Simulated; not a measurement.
# Ge: a two-dimensional strain map

Aim: for Ge, strain the cell in the xy plane and along z independently.

Program: an electronic-structure code. Level of theory: DFT LDA, scalar-relativistic, plane waves, PAW. These are calculated values, not measurements.

1 further run of the same task is left out (set aside as unsound or not needed).

### 1 The structure to begin with

The structure is orthorhombic, space group Cmmm (No. 65). Conventional cell: a = 2.794 Å, b = 5.201 Å, c = 2.698 Å, α = 90.00°, β = 90.00°, γ = 90.00°. Ge (site symmetry mmm) is surrounded by 8 Ge at 2.70 to 2.95 Å.

Structure file:

```cif
data_structure
_symmetry_space_group_name_H-M 'Cmmm'
_symmetry_Int_Tables_number 65
_cell_length_a 2.7943
_cell_length_b 5.2010
_cell_length_c 2.6982
_cell_angle_alpha 90.000
_cell_angle_beta 90.000
_cell_angle_gamma 90.000
_cell_volume 39.21
loop_
_atom_site_label
_atom_site_type_symbol
_atom_site_symmetry_multiplicity
_atom_site_Wyckoff_symbol
_atom_site_fract_x
_atom_site_fract_y
_atom_site_fract_z
_atom_site_occupancy
Ge1 Ge 2 b 0.50000 0.00000 0.00000 1
```

Source of the structure: the Materials Project (structure only).

### 2 Quick check of gap, pressure and forces

Input file input.yaml:

```yaml
crystal:
  lattice:
    - [1.397149, -2.600516, 0.0]
    - [1.397149, 2.600516, 0.0]
    - [0.0, 0.0, 2.698231]
  atoms:
    - { symbol: Ge, position: [0.5, 0.5, 0.0] }
basis:
  ecutwfc: 420
kpoints:
  mp_grid: { grid: [8, 8, 6] }
hamiltonian:
  xc: lda
scf:
  occupations: { method: gaussian, width: 0.1 }
output:
  forces: true
  stress: true
  eigenvalues: true
```

Log:

```text
Warning: RAYON_NUM_THREADS=1 ignored (pool sized by the plan → 1); use --threads N
Engine: dft, aarch64-unknown-linux-gnu
Pseudopotentials: kind: paw
Pseudopotential: Ge, paw, valence charge 14, recommended cutoff 420 eV (normal), Ge.paw
Functional definition: SPW92
  exchange = slater_x
  correlation = pw_c
Crystal: 1 atoms, lattice volume = 19.607 Å³
Basis set: ecut = 420 eV, 397 PW (Γ)
Bands: 11, of which v1, the nominal top of the filled ones, is band 7 counted from 1 (6 counted from 0)
Symmetry: 8 space group operations
Space group: Cmmm (ITA 65), of the structure as read, at distance tolerance 2.7e-5 Å
k-points: 84 of 384
Non-local potential: Ge, projectors of the file, l = 0: 2, l = 1: 2, l = 2: 3, l = 3: 1
PAW form: soft (Blöchl's): semilocal exchange-correlation on the pseudo side does not see the compensation charge
PAW frozen core: Ge, regenerated for the run's functional, and the local potential with it (the file was generated under x = pbe(κ = 0.804, μ = 0.2195149727645171), c = pbe(β = 0.06672455060314922))
PAW one-centre angular grid: Ge, 590 points (default); XC on 64 Gauss nodes
Initial density: superposition of atomic densities (neutral atoms: chi_scale 0, normalization atom), corrected by the library's trained network
Initial wavefunctions: pseudopotential atomic-orbital guess
Functional: x = slater, c = lda
SCF iter   1: F=—  HF=-4215.522521 eV  |F-HF|=—  |Δ(HF+E_count)|=         —  Δρ=4.94e-3  dr2=2.22e-3  ethr=1.77e-3  ⟨swp⟩=5.1  Hψ=5329  notcnv=0
preconditioner: auto → none  [metal: Δε(μ)=0.075 eV  Ē_g=27.026 eV  σ=0.100 eV  W_gap=0.38  n_scr=8 (ndim 8)  ℏωp=31.4 eV  f_vac=0.000  D(μ)=0.62/eV (n_scr^D=2)  sad-step TF]
SCF iter   2: F=—  HF=-4215.521461 eV  |F-HF|=—  |Δ(HF+E_count)|=   1.06e-3  Δρ=2.71e-3  dr2=9.00e-4  ethr=1.59e-5  ⟨swp⟩=2.0  Hψ=2036  notcnv=0
SCF iter   3: F=—  HF=-4215.521142 eV  |F-HF|=—  |Δ(HF+E_count)|=   3.19e-4  Δρ=5.05e-4  dr2=1.59e-5  ethr=6.43e-6  ⟨swp⟩=2.0  Hψ=1061  notcnv=0
SCF iter   4: F=—  HF=-4215.521126 eV  |F-HF|=—  |Δ(HF+E_count)|=   1.60e-5  Δρ=7.83e-5  dr2=7.48e-7  ethr=1.14e-7  ⟨swp⟩=2.0  Hψ=1435  notcnv=0
SCF iter   5: F=—  HF=-4215.521126 eV  |F-HF|=—  |Δ(HF+E_count)|=   7.43e-7  Δρ=2.87e-5  dr2=9.28e-8  ethr=5.34e-9  ⟨swp⟩=2.0  Hψ=1503  notcnv=0
SCF iter   6: F=-4215.521125 eV  HF=-4215.521126 eV  |F-HF|=5.08e-8  |Δ(HF+E_count)|=   5.85e-8  Δρ=1.47e-5  dr2=2.46e-8  ethr=6.63e-10  ⟨swp⟩=4.7  Hψ=3045  notcnv=0
SCF 1 converged in 6 iterations: F = -4215.521125 eV  dr2 = 2.46e-8
SCF converged after 6 iterations
Free energy (F): -4215.521125 eV
Harris-Foulkes:  -4215.521126 eV  (|F-HF|=5.08e-8)
Internal energy: -4215.517947 eV  (E = F + TS)
E sigma→0 (E₀):  -4215.519536 eV
Entropy (-TS):   -0.003178 eV (-3.178 meV/atom)
Fermi energy:    9.943097 eV
--- Per-component energies (eV) ---
  E_band       = -127.467734
  E_kinetic    = 110.655466
  E_local      = -2193.877033  (includes V_loc(G=0)·N_el)
  E_nonlocal   = 418.850096
  E_hartree    = 956.919643
  E_xc         = -75.110645
  E_vxc        = -64.932287  (∫ρ·V_xc dr)
  E_paw        = -1938.606707  (= ΣΔE_a)
  E_vpaw       = -312.013109  (= ΣTr[D̂ρ^β])
  E_aug_tail   = 0.000293  (compensation charges beyond the density's cutoff)
  E_ewald      = -1496.257385
  E_core_change = 1.908326  (= ΣΔE_core)
  E_smearing   = -0.003178  (= −TS)
  E_closure    = 0.000000  (closes the sum)
  Σ components = -4215.521125   (vs F -4215.521125, Δ=0.00e0)
--- Forces (eV/Å), atoms counted from 1 ---
  atom   1  Ge     0.00000000     0.00000000     0.00000000
  max |Σ_I F_I| component: 0.00e0 eV/Å
--- Stress (GPa, compression-positive) ---
       -1.307320       0.000000       0.000000
        0.000000     -10.517711       0.000000
        0.000000       0.000000      -8.184358
  P = ⅓ Tr σ = -6.6698 GPa (-66.698 kbar)
--- Band table (eV; the first three rows and the last of 84) ---
  k-point 0: bands = ["-14.7892", "-14.7228", "-14.6720", "-14.5777", "-14.5548", "-2.8408", "16.6270", "17.0633", "18.5581", "20.2431", "22.5257"]
  k-point 1: bands = ["-14.7400", "-14.7196", "-14.6698", "-14.5947", "-14.5711", "-2.2958", "12.0873", "17.5713", "19.0672", "22.6888", "24.4335"]
  k-point 2: bands = ["-14.7155", "-14.6654", "-14.6400", "-14.6285", "-14.6037", "-0.7182", "7.1546", "18.8775", "20.3728", "24.1591", "25.9224"]
  k-point 83: bands = ["-14.7332", "-14.7090", "-14.6313", "-14.5810", "-14.5082", "5.3038", "7.6654", "7.7945", "13.3826", "18.0258", "23.4346"]
```

Wall time 1.2 s (1 thread of an Arm CPU, shared host); peak memory 0.26 GiB.

No relaxation comes first: the listed cell is the starting point.

### 3 Zero of the scan

input.yaml: that of step 2 with these lines changed.

```diff
@@ -10,3 +10,3 @@
 kpoints:
-  mp_grid: { grid: [8, 8, 6] }
+  mp_grid: { grid: [20, 20, 18] }
 hamiltonian:
@@ -14,3 +14,3 @@
 scf:
-  occupations: { method: gaussian, width: 0.1 }
+  occupations: { method: gaussian, width: 0.15 }
 output:
```

Log:

```text
Warning: RAYON_NUM_THREADS=1 ignored (pool sized by the plan → 1); use --threads N
Engine: dft, aarch64-unknown-linux-gnu
Pseudopotentials: kind: paw
Pseudopotential: Ge, paw, valence charge 14, recommended cutoff 420 eV (normal), Ge.paw
Functional definition: SPW92
  exchange = slater_x
  correlation = pw_c
Crystal: 1 atoms, lattice volume = 19.607 Å³
Basis set: ecut = 420 eV, 397 PW (Γ)
Bands: 11, of which v1, the nominal top of the filled ones, is band 7 counted from 1 (6 counted from 0)
Symmetry: 8 space group operations
Space group: Cmmm (ITA 65), of the structure as read, at distance tolerance 2.7e-5 Å
k-points: 1110 of 7200
Non-local potential: Ge, projectors of the file, l = 0: 2, l = 1: 2, l = 2: 3, l = 3: 1
PAW form: soft (Blöchl's): semilocal exchange-correlation on the pseudo side does not see the compensation charge
PAW frozen core: Ge, regenerated for the run's functional, and the local potential with it (the file was generated under x = pbe(κ = 0.804, μ = 0.2195149727645171), c = pbe(β = 0.06672455060314922))
PAW one-centre angular grid: Ge, 590 points (default); XC on 64 Gauss nodes
Initial density: superposition of atomic densities (neutral atoms: chi_scale 0, normalization atom), corrected by the library's trained network
Initial wavefunctions: pseudopotential atomic-orbital guess
Functional: x = slater, c = lda
SCF iter   1: F=—  HF=-4215.489566 eV  |F-HF|=—  |Δ(HF+E_count)|=         —  Δρ=5.52e-3  dr2=2.67e-3  ethr=1.77e-3  ⟨swp⟩=5.0  Hψ=68970  notcnv=0
preconditioner: auto → none  [metal: Δε(μ)=0.000 eV  Ē_g=27.022 eV  σ=0.150 eV  W_gap=0.00  n_scr=8 (ndim 8)  ℏωp=31.4 eV  f_vac=0.000  D(μ)=0.43/eV (n_scr^D=0)  sad-step TF]
SCF iter   2: F=—  HF=-4215.488473 eV  |F-HF|=—  |Δ(HF+E_count)|=   1.09e-3  Δρ=3.08e-3  dr2=1.08e-3  ethr=1.91e-5  ⟨swp⟩=1.7  Hψ=25268  notcnv=0
SCF iter   3: F=—  HF=-4215.488106 eV  |F-HF|=—  |Δ(HF+E_count)|=   3.67e-4  Δρ=5.29e-4  dr2=1.97e-5  ethr=7.72e-6  ⟨swp⟩=2.0  Hψ=14272  notcnv=0
SCF iter   4: F=—  HF=-4215.488078 eV  |F-HF|=—  |Δ(HF+E_count)|=   2.79e-5  Δρ=1.14e-4  dr2=1.32e-6  ethr=1.41e-7  ⟨swp⟩=2.0  Hψ=19865  notcnv=0
SCF iter   5: F=—  HF=-4215.488077 eV  |F-HF|=—  |Δ(HF+E_count)|=   1.40e-6  Δρ=2.73e-5  dr2=8.36e-8  ethr=9.41e-9  ⟨swp⟩=2.0  Hψ=19874  notcnv=0
SCF iter   6: F=-4215.488077 eV  HF=-4215.488077 eV  |F-HF|=5.06e-8  |Δ(HF+E_count)|=   5.30e-8  Δρ=1.48e-5  dr2=2.39e-8  ethr=5.97e-10  ⟨swp⟩=4.7  Hψ=41109  notcnv=0
SCF 1 converged in 6 iterations: F = -4215.488077 eV  dr2 = 2.39e-8
SCF converged after 6 iterations
Free energy (F): -4215.488077 eV
Harris-Foulkes:  -4215.488077 eV  (|F-HF|=5.06e-8)
Internal energy: -4215.483296 eV  (E = F + TS)
E sigma→0 (E₀):  -4215.485686 eV
Entropy (-TS):   -0.004781 eV (-4.781 meV/atom)
Fermi energy:    10.046364 eV
--- Per-component energies (eV) ---
  E_band       = -127.234221
  E_kinetic    = 110.754852
  E_local      = -2194.026934  (includes V_loc(G=0)·N_el)
  E_nonlocal   = 418.753026
  E_hartree    = 957.003801
  E_xc         = -75.163735
  E_vxc        = -64.992731  (∫ρ·V_xc dr)
  E_paw        = -1938.455540  (= ΣΔE_a)
  E_vpaw       = -311.739792  (= ΣTr[D̂ρ^β])
  E_aug_tail   = 0.000292  (compensation charges beyond the density's cutoff)
  E_ewald      = -1496.257385
  E_core_change = 1.908326  (= ΣΔE_core)
  E_smearing   = -0.004781  (= −TS)
  E_closure    = -0.000000  (closes the sum)
  Σ components = -4215.488077   (vs F -4215.488077, Δ=0.00e0)
--- Forces (eV/Å), atoms counted from 1 ---
  atom   1  Ge     0.00000000     0.00000000     0.00000000
  max |Σ_I F_I| component: 0.00e0 eV/Å
--- Stress (GPa, compression-positive) ---
       -5.021615       0.000000       0.000000
        0.000000      -6.288427       0.000000
        0.000000       0.000000      -5.728224
  P = ⅓ Tr σ = -5.6794 GPa (-56.794 kbar)
--- Band table (eV; the first three rows and the last of 1110) ---
  k-point 0: bands = ["-14.7699", "-14.7060", "-14.6555", "-14.5550", "-14.5386", "-2.8372", "16.6331", "17.0720", "18.5589", "20.2486", "22.5240"]
  k-point 1: bands = ["-14.7639", "-14.7056", "-14.6553", "-14.5570", "-14.5406", "-2.7764", "15.6662", "17.1299", "18.6169", "21.1586", "22.6696"]
  k-point 2: bands = ["-14.7471", "-14.7042", "-14.6545", "-14.5630", "-14.5463", "-2.5944", "13.9190", "17.3013", "18.7888", "22.2408", "23.4520"]
  k-point 1109: bands = ["-14.7188", "-14.6864", "-14.6152", "-14.5644", "-14.4864", "5.3064", "7.6694", "7.8026", "13.3864", "18.0262", "23.4347"]
```

Run time: 13 s. Hardware: 1 thread of an Arm CPU, shared host; peak memory 0.5 GiB.

Reference values: F = -4215.4881 eV; pressure -5.68 GPa; largest force 0.000 eV/Å; gap on the mesh none (metal).

### 4 Next: a two-dimensional strain map

The cell is strained by p along both x and y and by q along z, with fractional coordinates fixed.

### 5 At p = -0.050, q = -0.050

input.yaml: that of step 3 with these lines changed.

```diff
@@ -2,5 +2,5 @@
   lattice:
-    - [1.397149, -2.600516, 0.0]
-    - [1.397149, 2.600516, 0.0]
-    - [0.0, 0.0, 2.698231]
+    - [1.32729155, -2.4704902, 0.0]
+    - [1.32729155, 2.4704902, 0.0]
+    - [0.0, 0.0, 2.56331945]
   atoms:
```

Log:

```text
Warning: RAYON_NUM_THREADS=1 ignored (pool sized by the plan → 1); use --threads N
Engine: dft, aarch64-unknown-linux-gnu
Pseudopotentials: kind: paw
Pseudopotential: Ge, paw, valence charge 14, recommended cutoff 420 eV (normal), Ge.paw
Functional definition: SPW92
  exchange = slater_x
  correlation = pw_c
Crystal: 1 atoms, lattice volume = 16.811 Å³
Basis set: ecut = 420 eV, 337 PW (Γ)
Bands: 11, of which v1, the nominal top of the filled ones, is band 7 counted from 1 (6 counted from 0)
Symmetry: 8 space group operations
Space group: Cmmm (ITA 65), of the structure as read, at distance tolerance 2.6e-5 Å
k-points: 1110 of 7200
Non-local potential: Ge, projectors of the file, l = 0: 2, l = 1: 2, l = 2: 3, l = 3: 1
PAW form: soft (Blöchl's): semilocal exchange-correlation on the pseudo side does not see the compensation charge
PAW frozen core: Ge, regenerated for the run's functional, and the local potential with it (the file was generated under x = pbe(κ = 0.804, μ = 0.2195149727645171), c = pbe(β = 0.06672455060314922))
PAW one-centre angular grid: Ge, 590 points (default); XC on 64 Gauss nodes
Initial density: superposition of atomic densities (neutral atoms: chi_scale 0, normalization atom), corrected by the library's trained network
Initial wavefunctions: pseudopotential atomic-orbital guess
Functional: x = slater, c = lda
SCF iter   1: F=—  HF=-4215.496909 eV  |F-HF|=—  |Δ(HF+E_count)|=         —  Δρ=6.33e-3  dr2=2.86e-3  ethr=1.77e-3  ⟨swp⟩=5.0  Hψ=68376  notcnv=0
preconditioner: auto → none  [metal: Δε(μ)=0.008 eV  Ē_g=27.996 eV  σ=0.150 eV  W_gap=0.03  n_scr=4 (ndim 8)  ℏωp=33.9 eV  f_vac=0.000  D(μ)=0.39/eV (n_scr^D=0)  sad-step TF]
SCF iter   2: F=—  HF=-4215.495768 eV  |F-HF|=—  |Δ(HF+E_count)|=   1.14e-3  Δρ=3.48e-3  dr2=1.19e-3  ethr=2.04e-5  ⟨swp⟩=2.0  Hψ=27446  notcnv=0
SCF iter   3: F=—  HF=-4215.495370 eV  |F-HF|=—  |Δ(HF+E_count)|=   3.98e-4  Δρ=8.22e-4  dr2=3.56e-5  ethr=8.48e-6  ⟨swp⟩=2.0  Hψ=14376  notcnv=0
SCF iter   4: F=—  HF=-4215.495323 eV  |F-HF|=—  |Δ(HF+E_count)|=   4.67e-5  Δρ=8.84e-5  dr2=6.51e-7  ethr=2.55e-7  ⟨swp⟩=2.0  Hψ=19312  notcnv=0
iter 5 did not close the SCF: its close was put off for the readings that it lacked (scf_convergence_deferred on its scf_iter line)
SCF iter   5: F=-4215.495322 eV  HF=-4215.495322 eV  |F-HF|=6.94e-8  |Δ(HF+E_count)|=   6.21e-7  Δρ=2.27e-5  dr2=4.56e-8  ethr=4.65e-9  ⟨swp⟩=2.0  Hψ=19879  notcnv=0
SCF iter   6: F=-4215.495322 eV  HF=-4215.495322 eV  |F-HF|=1.02e-8  |Δ(HF+E_count)|=   2.56e-8  Δρ=9.04e-6  dr2=7.01e-9  ethr=3.26e-10  ⟨swp⟩=2.9  Hψ=39066  notcnv=0
the search or the solves at the SCF's close seem to have found levels that the self-consistency loop had missed (the run counts 1). By its estimate they hold under 1e-12 electrons; where the run keeps them, the occupations were computed again with them
SCF 1 converged in 6 iterations: F = -4215.495322 eV  dr2 = 7.01e-9
SCF converged after 6 iterations
Free energy (F): -4215.495322 eV
Harris-Foulkes:  -4215.495322 eV  (|F-HF|=1.02e-8)
Internal energy: -4215.490882 eV  (E = F + TS)
E sigma→0 (E₀):  -4215.493102 eV
Entropy (-TS):   -0.004440 eV (-4.440 meV/atom)
Fermi energy:    12.490859 eV
--- Per-component energies (eV) ---
  E_band       = -96.396818
  E_kinetic    = 113.146196
  E_local      = -2069.954463  (includes V_loc(G=0)·N_el)
  E_nonlocal   = 419.939815
  E_hartree    = 910.127017
  E_xc         = -76.365062
  E_vxc        = -66.566165  (∫ρ·V_xc dr)
  E_paw        = -1939.285146  (= ΣΔE_a)
  E_vpaw       = -313.221429  (= ΣTr[D̂ρ^β])
  E_aug_tail   = 0.000209  (compensation charges beyond the density's cutoff)
  E_ewald      = -1575.007774
  E_core_change = 1.908326  (= ΣΔE_core)
  E_smearing   = -0.004440  (= −TS)
  E_closure    = -0.000000  (closes the sum)
  Σ components = -4215.495322   (vs F -4215.495322, Δ=0.00e0)
--- Forces (eV/Å), atoms counted from 1 ---
  atom   1  Ge    -0.00000000    -0.00000000     0.00000000
  max |Σ_I F_I| component: 3.16e-30 eV/Å
--- Stress (GPa, compression-positive) ---
        8.565809      -0.000000      -0.000000
       -0.000000       4.731298      -0.000000
       -0.000000      -0.000000       6.417613
  P = ⅓ Tr σ = 6.5716 GPa (65.716 kbar)
--- Band table (eV; the first three rows and the last of 1110) ---
  k-point 0: bands = ["-12.5418", "-12.4289", "-12.3514", "-12.2012", "-12.1815", "-1.7737", "19.9034", "20.6107", "22.3829", "23.3079", "25.9446"]
  k-point 1: bands = ["-12.5330", "-12.4282", "-12.3510", "-12.2044", "-12.1846", "-1.7047", "18.7332", "20.6801", "22.4530", "24.4074", "26.0919"]
  k-point 2: bands = ["-12.5080", "-12.4260", "-12.3497", "-12.2137", "-12.1935", "-1.4977", "16.7334", "20.8861", "22.6610", "25.6663", "26.9307"]
  k-point 1109: bands = ["-12.4572", "-12.4166", "-12.3022", "-12.2083", "-12.1030", "8.1874", "9.5690", "9.7656", "15.4517", "21.7506", "27.3576"]
```

Wall time 17 s (1 thread of an Arm CPU, shared host); peak memory 0.48 GiB.

### 6 p = -0.050, q = 0.000

input.yaml: that of step 5 with these lines changed.

```diff
@@ -4,3 +4,3 @@
     - [1.32729155, 2.4704902, 0.0]
-    - [0.0, 0.0, 2.56331945]
+    - [0.0, 0.0, 2.698231]
   atoms:
```

Log:

```text
Warning: RAYON_NUM_THREADS=1 ignored (pool sized by the plan → 1); use --threads N
Engine: dft, aarch64-unknown-linux-gnu
Pseudopotentials: kind: paw
Pseudopotential: Ge, paw, valence charge 14, recommended cutoff 420 eV (normal), Ge.paw
Functional definition: SPW92
  exchange = slater_x
  correlation = pw_c
Crystal: 1 atoms, lattice volume = 17.695 Å³
Basis set: ecut = 420 eV, 353 PW (Γ)
Bands: 11, of which v1, the nominal top of the filled ones, is band 7 counted from 1 (6 counted from 0)
Symmetry: 8 space group operations
Space group: Cmmm (ITA 65), of the structure as read, at distance tolerance 2.6e-5 Å
k-points: 1110 of 7200
Non-local potential: Ge, projectors of the file, l = 0: 2, l = 1: 2, l = 2: 3, l = 3: 1
PAW form: soft (Blöchl's): semilocal exchange-correlation on the pseudo side does not see the compensation charge
PAW frozen core: Ge, regenerated for the run's functional, and the local potential with it (the file was generated under x = pbe(κ = 0.804, μ = 0.2195149727645171), c = pbe(β = 0.06672455060314922))
PAW one-centre angular grid: Ge, 590 points (default); XC on 64 Gauss nodes
Initial density: superposition of atomic densities (neutral atoms: chi_scale 0, normalization atom), corrected by the library's trained network
Initial wavefunctions: pseudopotential atomic-orbital guess
Functional: x = slater, c = lda
SCF iter   1: F=—  HF=-4215.497932 eV  |F-HF|=—  |Δ(HF+E_count)|=         —  Δρ=6.17e-3  dr2=2.92e-3  ethr=1.77e-3  ⟨swp⟩=5.0  Hψ=68025  notcnv=0
preconditioner: auto → none  [metal: Δε(μ)=0.013 eV  Ē_g=27.640 eV  σ=0.150 eV  W_gap=0.05  n_scr=4 (ndim 8)  ℏωp=33.0 eV  f_vac=0.000  D(μ)=0.39/eV (n_scr^D=0)  sad-step TF]
SCF iter   2: F=—  HF=-4215.496790 eV  |F-HF|=—  |Δ(HF+E_count)|=   1.14e-3  Δρ=3.40e-3  dr2=1.21e-3  ethr=2.08e-5  ⟨swp⟩=2.0  Hψ=27289  notcnv=0
SCF iter   3: F=—  HF=-4215.496397 eV  |F-HF|=—  |Δ(HF+E_count)|=   3.93e-4  Δρ=7.97e-4  dr2=3.74e-5  ethr=8.62e-6  ⟨swp⟩=2.1  Hψ=14896  notcnv=0
SCF iter   4: F=—  HF=-4215.496345 eV  |F-HF|=—  |Δ(HF+E_count)|=   5.20e-5  Δρ=8.95e-5  dr2=6.99e-7  ethr=2.67e-7  ⟨swp⟩=2.0  Hψ=19702  notcnv=0
iter 5 did not close the SCF: its close was put off for the readings that it lacked (scf_convergence_deferred on its scf_iter line)
SCF iter   5: F=-4215.496344 eV  HF=-4215.496344 eV  |F-HF|=7.89e-8  |Δ(HF+E_count)|=   6.19e-7  Δρ=2.32e-5  dr2=5.27e-8  ethr=4.99e-9  ⟨swp⟩=2.0  Hψ=19888  notcnv=0
SCF iter   6: F=-4215.496344 eV  HF=-4215.496344 eV  |F-HF|=1.24e-8  |Δ(HF+E_count)|=   2.96e-8  Δρ=9.63e-6  dr2=8.70e-9  ethr=3.77e-10  ⟨swp⟩=3.3  Hψ=45256  notcnv=0
SCF 1 converged in 6 iterations: F = -4215.496344 eV  dr2 = 8.70e-9
SCF converged after 6 iterations
Free energy (F): -4215.496344 eV
Harris-Foulkes:  -4215.496344 eV  (|F-HF|=1.24e-8)
Internal energy: -4215.491977 eV  (E = F + TS)
E sigma→0 (E₀):  -4215.494160 eV
Entropy (-TS):   -0.004367 eV (-4.367 meV/atom)
Fermi energy:    11.595123 eV
--- Per-component energies (eV) ---
  E_band       = -107.183507
  E_kinetic    = 112.320841
  E_local      = -2114.647573  (includes V_loc(G=0)·N_el)
  E_nonlocal   = 419.460836
  E_hartree    = 927.146810
  E_xc         = -75.968827
  E_vxc        = -66.044752  (∫ρ·V_xc dr)
  E_paw        = -1938.924448  (= ΣΔE_a)
  E_vpaw       = -312.572255  (= ΣTr[D̂ρ^β])
  E_aug_tail   = 0.000297  (compensation charges beyond the density's cutoff)
  E_ewald      = -1546.788238
  E_core_change = 1.908326  (= ΣΔE_core)
  E_smearing   = -0.004367  (= −TS)
  E_closure    = -0.000000  (closes the sum)
  Σ components = -4215.496344   (vs F -4215.496344, Δ=0.00e0)
--- Forces (eV/Å), atoms counted from 1 ---
  atom   1  Ge     0.00000000     0.00000000    -0.00000000
  max |Σ_I F_I| component: 7.62e-30 eV/Å
--- Stress (GPa, compression-positive) ---
        6.985035      -0.000000       0.000000
       -0.000000       3.617624      -0.000000
        0.000000      -0.000000      -4.807683
  P = ⅓ Tr σ = 1.9317 GPa (19.317 kbar)
--- Band table (eV; the first three rows and the last of 1110) ---
  k-point 0: bands = ["-13.2924", "-13.2348", "-13.1601", "-13.0304", "-13.0104", "-2.1719", "17.3919", "20.1925", "21.2680", "21.9778", "25.3310"]
  k-point 1: bands = ["-13.2871", "-13.2340", "-13.1599", "-13.0323", "-13.0123", "-2.1113", "16.4380", "20.2504", "22.0361", "22.2888", "25.3985"]
  k-point 2: bands = ["-13.2723", "-13.2313", "-13.1591", "-13.0380", "-13.0177", "-1.9298", "14.6976", "20.4220", "22.2090", "24.1579", "25.6482"]
  k-point 1109: bands = ["-13.2753", "-13.1977", "-13.0900", "-13.0222", "-12.9559", "6.8842", "8.4199", "9.3956", "14.6784", "20.6052", "26.0737"]
```

Wall time 13 s (1 thread of an Arm CPU, shared host); peak memory 0.48 GiB.

(Part 1 of 2 ends here.)
